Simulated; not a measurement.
# BeTe5: one candidate of a structure search

Where does this trial cell of BeTe5 go when cell and atoms are let free?

Computed with an electronic-structure code (DFT PBE, scalar-relativistic, plane waves, PAW, unless a step's input says otherwise).

### 1 Starting point

Symmetry: P4/mmm, No. 123, tetragonal system. Conventional cell: a = 3.560 Å, b = 3.560 Å, c = 15.079 Å, α = 90.00°, β = 90.00°, γ = 90.00°. Be (site symmetry 4/mmm) is surrounded by 4 Be at 3.56 Å and 8 Te at 3.66 Å. Te (site symmetry 4mm) is surrounded by 12 Te at 3.47 to 3.56 Å. Around Te (site symmetry 4mm) lie 8 Te at 3.47 to 3.56 Å and 4 Be at 3.66 Å. Te (site symmetry 4/mmm) is surrounded by 12 Te at 3.54 to 3.56 Å.

Structure file:

```cif
data_structure
_symmetry_space_group_name_H-M 'P4/mmm'
_symmetry_Int_Tables_number 123
_cell_length_a 3.5597
_cell_length_b 3.5597
_cell_length_c 15.0788
_cell_angle_alpha 90.000
_cell_angle_beta 90.000
_cell_angle_gamma 90.000
_cell_volume 191.07
loop_
_atom_site_label
_atom_site_type_symbol
_atom_site_symmetry_multiplicity
_atom_site_Wyckoff_symbol
_atom_site_fract_x
_atom_site_fract_y
_atom_site_fract_z
_atom_site_occupancy
Be1 Be 1 c 0.50000 0.50000 0.00000 1
Te1 Te 2 h 0.50000 0.50000 0.33448 1
Te2 Te 2 g 0.00000 0.00000 0.17599 1
Te3 Te 1 b 0.00000 0.00000 0.50000 1
```

The cell is invented: species swapped into a database cell of Hf5Pb (P4/mmm, No. 123), with Te on the Hf sites and Be on the Pb sites. Its size is a rough estimate.

### 2 Probe: one point on a coarse mesh

File input.yaml:

```yaml
crystal:
  lattice:
    - [3.55970746, 0.0, 0.0]
    - [0.0, 3.55970746, 0.0]
    - [0.0, 0.0, 15.07880619]
  atoms:
    - { symbol: Be, position: [0.5, 0.5, 0.0] }
    - { symbol: Te, position: [0.5, 0.5, 0.33448228] }
    - { symbol: Te, position: [0.5, 0.5, 0.66551772] }
    - { symbol: Te, position: [0.0, 0.0, 0.1759868] }
    - { symbol: Te, position: [0.0, 0.0, 0.8240132] }
    - { symbol: Te, position: [0.0, 0.0, 0.5] }
basis:
  ecutwfc: 420
kpoints:
  mp_grid: { grid: [6, 6, 1] }
hamiltonian:
  xc: pbe
scf:
  occupations: { method: gaussian, width: 0.1 }
  lower_state_search: "off"
output:
  forces: true
  stress: true
  eigenvalues: true
```

On the command line:

```
> dft run input.yaml --threads 1 --pin off --max-ram 2560MiB --backend cpu --events-out ev --progress --plain --runs-dir out
```

The log of the run, cut to the lines that bear on the results:

```text
Warning: RAYON_NUM_THREADS=1 ignored (pool sized by the plan → 1); use --threads N
[...]
Pseudopotentials: kind: paw
Pseudopotential: Be, paw, valence charge 2, recommended cutoff 420 eV (normal), Be.paw
Pseudopotential: Te, paw, valence charge 16, recommended cutoff 420 eV (normal), Te.paw
Functional definition: PBE
[...]
Crystal: 6 atoms, lattice volume = 191.071 Å³
Basis set: ecut = 420 eV, 3703 PW (Γ), exchange–correlation on 48×48×216 points (8 copies of the dense FFT grid, shifted against one another)
Bands: 50, of which v1, the nominal top of the filled ones, is band 41 counted from 1 (40 counted from 0)
Symmetry: 16 space group operations
Space group: P4/mmm (ITA 123), of the structure as read, at distance tolerance 5.8e-5 Å
[...]
SCF converged after 9 iterations
Free energy (F): -34987.448245 eV
[...]
E sigma→0 (E₀):  -34987.431369 eV
Entropy (-TS):   -0.033750 eV (-5.625 meV/atom)
Fermi energy:    7.798791 eV
[...]
--- Forces (eV/Å), atoms counted from 1 ---
  atom   1  Be    -0.00000000     0.00000000     0.00000000
  atom   2  Te     0.00000000     0.00000000    -0.22855485
  atom   3  Te     0.00000000     0.00000000     0.22855485
  atom   4  Te     0.00000000     0.00000000    -0.10090374
  atom   5  Te     0.00000000     0.00000000     0.10090374
  atom   6  Te     0.00000000     0.00000000     0.00000000
[...]
--- Stress (GPa, compression-positive) ---
       -4.313851       0.000000       0.000000
        0.000000      -4.313851       0.000000
        0.000000       0.000000      -7.643182
  P = ⅓ Tr σ = -5.4236 GPa (-54.236 kbar)
--- Band table (eV; the first three rows and the last of 10) ---
[...]
```

It took 9.6 s on 1 thread of Intel Xeon at 2.50GHz (Skylake/Cascade Lake), shared host; peak memory 0.44 GiB.

The probe gives pressure -5.4 GPa, largest force 0.23 eV/Å, gap on this mesh none (metal). A guess like this is first relaxed loosely on the coarse mesh.

[end of part 1 of 4]
